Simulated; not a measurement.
# C₂H₄BFO: a short trajectory

What does C₂H₄BFO do in its first 60 fs with a Nosé-Hoover thermostat, with the temperature set to 700 K?

Method: PBE/def2-SVP; program: unnamed code, Gaussian basis.

## Step 1: Structure used throughout

The geometry comes from an earlier relaxation with PBE0-D4 in a triple-zeta def2 set; it is a stationary point, not always the lowest conformer.

SMILES `CC1(F)BO1`, 9 atoms, charge 0, spin multiplicity 1.

Atoms are counted from 1 here; the program's logs count them from 0.

Bond lengths: C1–C2 1.488 Å, C1–H6 1.090 Å, C1–H7 1.091 Å, C1–H8 1.093 Å, C2–F3 1.363 Å, C2–B4 1.511 Å, C2–O5 1.464 Å, B4–O5 1.337 Å, B4–H9 1.183 Å. Angles: C2–C1–H6 110.6°, C2–C1–H7 109.6°, C2–C1–H8 110.0°, H6–C1–H7 108.7°, H6–C1–H8 109.1°, H7–C1–H8 108.7°, C1–C2–F3 110.8°, C1–C2–B4 130.8°, C1–C2–O5 115.4°, F3–C2–B4 117.9°, F3–C2–O5 110.3°, B4–C2–O5 53.4°, C2–B4–O5 61.5°, C2–B4–H9 161.4°, O5–B4–H9 137.1°, C2–O5–B4 65.1°.

## Step 2: The run

in.yaml reads:

```yaml
crystal:
  periodic: [false, false, false]
  atoms:
    - {symbol: C, position_ang: [-0.202390, -0.740800, -0.874354]}
    - {symbol: C, position_ang: [0.416096, 0.157087, 0.138299]}
    - {symbol: F, position_ang: [1.756913, 0.277389, -0.076630]}
    - {symbol: B, position_ang: [-0.154949, 0.769204, 1.395989]}
    - {symbol: O, position_ang: [-0.199724, 1.479721, 0.263938]}
    - {symbol: H, position_ang: [-1.280386, -0.800847, -0.726954]}
    - {symbol: H, position_ang: [0.219693, -1.742723, -0.782766]}
    - {symbol: H, position_ang: [0.001263, -0.366076, -1.881089]}
    - {symbol: H, position_ang: [-0.468016, 0.920746, 2.526468]}
basis:
  gaussian: {orbitals: def2-SVP}
hamiltonian: {xc: {name: PBE}}
md: {timestep: 2 fs, n_steps: 30, ensemble: nvt_nose_hoover, temperature: 700, initial_velocities: maxwell_boltzmann, seed: 133}
```

Started as:

```
> dft run in.yaml --threads 2 --pin off --events-out ev --progress --plain --max-ram 4352MiB
```

The program printed:

```text
Functional definition: PBE
  name "PBE"
  cite "Perdew, Burke & Ernzerhof, Phys. Rev. Lett. 77, 3865 (1996) doi:10.1103/PhysRevLett.77.3865"
  parent pbe
  parameter kappa = 0.804
  parameter beta = 0.06672455060314922
  exchange = pbe_x(kappa = kappa, mu = beta*pi^2/3)
  correlation = pbe_c(beta = beta)
993 factors; their error is unknown
mean field evaluation 1: about -7557.9636 eV, gradient 5.5e1 eV
mean field evaluation 2: about -7544.3116 eV, gradient 9.7e1 eV
mean field evaluation 4: about -7564.7158 eV, gradient 5.4e0 eV
mean field evaluation 8: about -7564.7835 eV, gradient 2.0e-1 eV
mean field evaluation 16: about -7564.7325 eV, gradient 1.8e-4 eV
mean field -7564.73254562 eV, -277.9987934918 hartree, gradient 6.1e-5 eV, S^2 0.000000; 0 other end points of the search recorded, 0 dependent functions left out
the calculation of the forces begins
reference -7564.73257585 eV, -277.9987946024 hartree; 19, 19 occupied and 71, 71 virtual orbitals, 993 factors
md step     0: t =     0.00 fs  T =   700.0 K  F+E_penalty+E_count = -7564.73254562 eV  E_kin = 0.633374 eV  conserved = -7564.09917163 eV  (28 SCF iters)
these checks for a lower state are left out or cut short: starts, cluster_reference, orbital_swaps, neighbouring_geometries, increment
993 factors; their error is unknown
mean field -7564.59982333 eV, -277.9939160375 hartree, gradient 2.6e-5 eV, S^2 0.000000; 0 other end points of the search recorded, 0 dependent functions left out
the calculation of the forces begins
reference -7564.59985347 eV, -277.9939171452 hartree; 19, 19 occupied and 71, 71 virtual orbitals, 993 factors
md step     1: t =     2.00 fs  T =   597.6 K  F+E_penalty+E_count = -7564.59982333 eV  E_kin = 0.540750 eV  conserved = -7564.05908103 eV  (30 SCF iters)
these checks for a lower state are left out or cut short: starts, cluster_reference, orbital_swaps, neighbouring_geometries, increment
993 factors; their error is unknown
mean field evaluation 32: about -7564.5007 eV, gradient 2.4e-5 eV
mean field -7564.50065212 eV, -277.9902715626 hartree, gradient 2.4e-5 eV, S^2 0.000000; 0 other end points of the search recorded, 0 dependent functions left out
the calculation of the forces begins
reference -7564.50068222 eV, -277.9902726689 hartree; 19, 19 occupied and 71, 71 virtual orbitals, 993 factors
md step     2: t =     4.00 fs  T =   485.5 K  F+E_penalty+E_count = -7564.50065212 eV  E_kin = 0.439266 eV  conserved = -7564.06145719 eV  (30 SCF iters)
[... from here on, the SCF cycles and remarks between the steps are left out ...]
md step     3: t =     6.00 fs  T =   440.1 K  F+E_penalty+E_count = -7564.47600327 eV  E_kin = 0.398225 eV  conserved = -7564.07800187 eV  (31 SCF iters)
md step     4: t =     8.00 fs  T =   321.4 K  F+E_penalty+E_count = -7564.33619204 eV  E_kin = 0.290782 eV  conserved = -7564.04586274 eV  (31 SCF iters)
md step     5: t =    10.00 fs  T =   378.9 K  F+E_penalty+E_count = -7564.43034067 eV  E_kin = 0.342820 eV  conserved = -7564.08831950 eV  (30 SCF iters)
md step     6: t =    12.00 fs  T =   355.6 K  F+E_penalty+E_count = -7564.38472943 eV  E_kin = 0.321728 eV  conserved = -7564.06428674 eV  (31 SCF iters)
md step     7: t =    14.00 fs  T =   293.6 K  F+E_penalty+E_count = -7564.32676901 eV  E_kin = 0.265673 eV  conserved = -7564.06292713 eV  (30 SCF iters)
md step     8: t =    16.00 fs  T =   303.8 K  F+E_penalty+E_count = -7564.34770221 eV  E_kin = 0.274917 eV  conserved = -7564.07524697 eV  (30 SCF iters)
md step     9: t =    18.00 fs  T =   232.9 K  F+E_penalty+E_count = -7564.27236134 eV  E_kin = 0.210761 eV  conserved = -7564.06473900 eV  (30 SCF iters)
md step    10: t =    20.00 fs  T =   222.2 K  F+E_penalty+E_count = -7564.26876384 eV  E_kin = 0.201064 eV  conserved = -7564.07152474 eV  (31 SCF iters)
md step    11: t =    22.00 fs  T =   253.6 K  F+E_penalty+E_count = -7564.28569414 eV  E_kin = 0.229443 eV  conserved = -7564.06091620 eV  (31 SCF iters)
md step    12: t =    24.00 fs  T =   269.4 K  F+E_penalty+E_count = -7564.30899176 eV  E_kin = 0.243762 eV  conserved = -7564.07094233 eV  (31 SCF iters)
md step    13: t =    26.00 fs  T =   291.4 K  F+E_penalty+E_count = -7564.31806477 eV  E_kin = 0.263669 eV  conserved = -7564.06136099 eV  (31 SCF iters)
md step    14: t =    28.00 fs  T =   332.2 K  F+E_penalty+E_count = -7564.36672850 eV  E_kin = 0.300603 eV  conserved = -7564.07462339 eV  (31 SCF iters)
md step    15: t =    30.00 fs  T =   330.8 K  F+E_penalty+E_count = -7564.35176423 eV  E_kin = 0.299324 eV  conserved = -7564.06270159 eV  (31 SCF iters)
md step    16: t =    32.00 fs  T =   352.9 K  F+E_penalty+E_count = -7564.36369185 eV  E_kin = 0.319314 eV  conserved = -7564.05659870 eV  (31 SCF iters)
md step    17: t =    34.00 fs  T =   434.5 K  F+E_penalty+E_count = -7564.45821982 eV  E_kin = 0.393182 eV  conserved = -7564.07966835 eV  (31 SCF iters)
md step    18: t =    36.00 fs  T =   455.9 K  F+E_penalty+E_count = -7564.45719287 eV  E_kin = 0.412475 eV  conserved = -7564.06221308 eV  (29 SCF iters)
md step    19: t =    38.00 fs  T =   492.0 K  F+E_penalty+E_count = -7564.49454662 eV  E_kin = 0.445127 eV  conserved = -7564.07010028 eV  (29 SCF iters)
md step    20: t =    40.00 fs  T =   508.3 K  F+E_penalty+E_count = -7564.50753027 eV  E_kin = 0.459943 eV  conserved = -7564.07175980 eV  (30 SCF iters)
md step    21: t =    42.00 fs  T =   438.4 K  F+E_penalty+E_count = -7564.42808938 eV  E_kin = 0.396713 eV  conserved = -7564.05897152 eV  (31 SCF iters)
md step    22: t =    44.00 fs  T =   467.2 K  F+E_penalty+E_count = -7564.47533580 eV  E_kin = 0.422763 eV  conserved = -7564.08358297 eV  (31 SCF iters)
md step    23: t =    46.00 fs  T =   465.8 K  F+E_penalty+E_count = -7564.45453097 eV  E_kin = 0.421440 eV  conserved = -7564.06775487 eV  (31 SCF iters)
md step    24: t =    48.00 fs  T =   459.8 K  F+E_penalty+E_count = -7564.44205472 eV  E_kin = 0.416081 eV  conserved = -7564.06439838 eV  (31 SCF iters)
md step    25: t =    50.00 fs  T =   515.9 K  F+E_penalty+E_count = -7564.50569869 eV  E_kin = 0.466796 eV  conserved = -7564.08143752 eV  (31 SCF iters)
md step    26: t =    52.00 fs  T =   411.6 K  F+E_penalty+E_count = -7564.39566105 eV  E_kin = 0.372460 eV  conserved = -7564.06976256 eV  (31 SCF iters)
md step    27: t =    54.00 fs  T =   350.9 K  F+E_penalty+E_count = -7564.34859511 eV  E_kin = 0.317497 eV  conserved = -7564.08110386 eV  (30 SCF iters)
md step    28: t =    56.00 fs  T =   290.1 K  F+E_penalty+E_count = -7564.28035285 eV  E_kin = 0.262478 eV  conserved = -7564.07090956 eV  (31 SCF iters)
md step    29: t =    58.00 fs  T =   202.1 K  F+E_penalty+E_count = -7564.18591732 eV  E_kin = 0.182903 eV  conserved = -7564.05849272 eV  (31 SCF iters)
these checks for a lower state are left out or cut short: starts, cluster_reference, orbital_swaps, neighbouring_geometries, increment
993 factors; their error is unknown
mean field -7564.25790566 eV, -277.9813507948 hartree, gradient 2.5e-5 eV, S^2 0.000000; 0 other end points of the search recorded, 0 dependent functions left out
the calculation of the forces begins
reference -7564.25793611 eV, -277.9813519139 hartree; 19, 19 occupied and 71, 71 virtual orbitals, 993 factors
993 factors; their error is unknown
mean field evaluation 256: about -7564.3076 eV, gradient 8.0e-1 eV
mean field -7564.25790566 eV, -277.9813507948 hartree, gradient 2.7e-5 eV, S^2 0.000000; 1 other end points of the search recorded, 0 dependent functions left out
the calculation of the forces begins
reference -7564.25793611 eV, -277.9813519139 hartree; 19, 19 occupied and 71, 71 virtual orbitals, 993 factors
md step    30: t =    60.00 fs  T =   265.3 K  F+E_penalty+E_count = -7564.25790566 eV  E_kin = 0.240016 eV  conserved = -7564.07582666 eV  (29 SCF iters)
Total energy: -7564.25793611 eV, -277.9813519139 hartree
Atom 0 at    -0.263555    -0.842620    -0.950306 Å, force     2.650887    -0.615582     1.166968 eV/Å
Atom 1 at     0.327553     0.185749     0.080450 Å, force     1.029102    -0.708542    -0.700711 eV/Å
Atom 2 at     1.757976     0.302486    -0.003881 Å, force    -1.065538    -0.599290    -0.594425 eV/Å
Atom 3 at    -0.089991     0.758511     1.408788 Å, force    -0.568296     0.706489    -1.010248 eV/Å
Atom 4 at    -0.143351     1.553556     0.282053 Å, force    -0.429789    -0.657470     0.327323 eV/Å
Atom 5 at    -1.177075    -1.354635    -0.649368 Å, force    -0.517846     0.068092     0.589446 eV/Å
Atom 6 at     0.567593    -1.664766    -0.953136 Å, force    -1.182164     0.998745    -0.000535 eV/Å
Atom 7 at    -0.390779    -0.582996    -2.001566 Å, force     0.135704     0.845396    -0.450148 eV/Å
Atom 8 at    -0.354718     0.954967     2.538130 Å, force    -0.052060    -0.037839     0.672330 eV/Å
Dipole moment:    -0.292253    -0.311769     0.013910 e Å
```

Wall time 42 s (2 threads of Arm Neoverse V1, shared host).

## Step 3: The trajectory

One row in 2; energies are counted from the first frame:

```csv
time (fs),T (K),potential (meV),conserved (meV),C1–H7 (Å)
0.0,700,0.0,0.00,1.091
4.0,485,231.9,37.72,1.114
8.0,321,396.4,53.31,1.147
12.0,356,347.8,34.89,1.056
16.0,304,384.8,23.93,1.167
20.0,222,463.8,27.65,1.088
24.0,269,423.6,28.23,1.101
28.0,332,365.8,24.55,1.177
32.0,353,368.9,42.57,1.033
36.0,456,275.4,36.96,1.171
40.0,508,225.0,27.41,1.122
44.0,467,257.2,15.59,1.066
48.0,460,290.5,34.77,1.198
52.0,412,336.9,29.41,1.039
56.0,290,452.2,28.26,1.155
60.0,265,474.6,23.35,1.169
```

Positions (Å) and forces (eV/Å) at 60.0 fs:

```xyz
9

C    -0.264   -0.843   -0.950    2.651   -0.616    1.167
C     0.328    0.186    0.080    1.029   -0.709   -0.701
F     1.758    0.302   -0.004   -1.066   -0.599   -0.594
B    -0.090    0.759    1.409   -0.568    0.706   -1.010
O    -0.143    1.554    0.282   -0.430   -0.657    0.327
H    -1.177   -1.355   -0.649   -0.518    0.068    0.589
H     0.568   -1.665   -0.953   -1.182    0.999   -0.001
H    -0.391   -0.583   -2.002    0.136    0.845   -0.450
H    -0.355    0.955    2.538   -0.052   -0.038    0.672
```

## Step 4: Summary of results

```
                              quantity                          value
                                length             30 steps of 2.0 fs
     temperature, first and last frame                     700, 265 K
              temperature, second half  mean 403 K, from 202 to 516 K
                swing of the potential                        547 meV
largest change of the conserved energy                      53.31 meV
                        range of C1–H7               1.032 to 1.211 Å
```

What this shows: From 700 K at the start the temperature swings between 202 and 700 K: with 9 atoms it has no steady value yet; starting near a minimum, about half of the kinetic energy flows into the potential. The conserved energy moves by 53.31 meV, 9.8 % of the potential's swing: the step is long for the fastest motion. C1–H7 swings most, by 0.18 Å; no bond breaks. A run of 60 fs gives no averages.
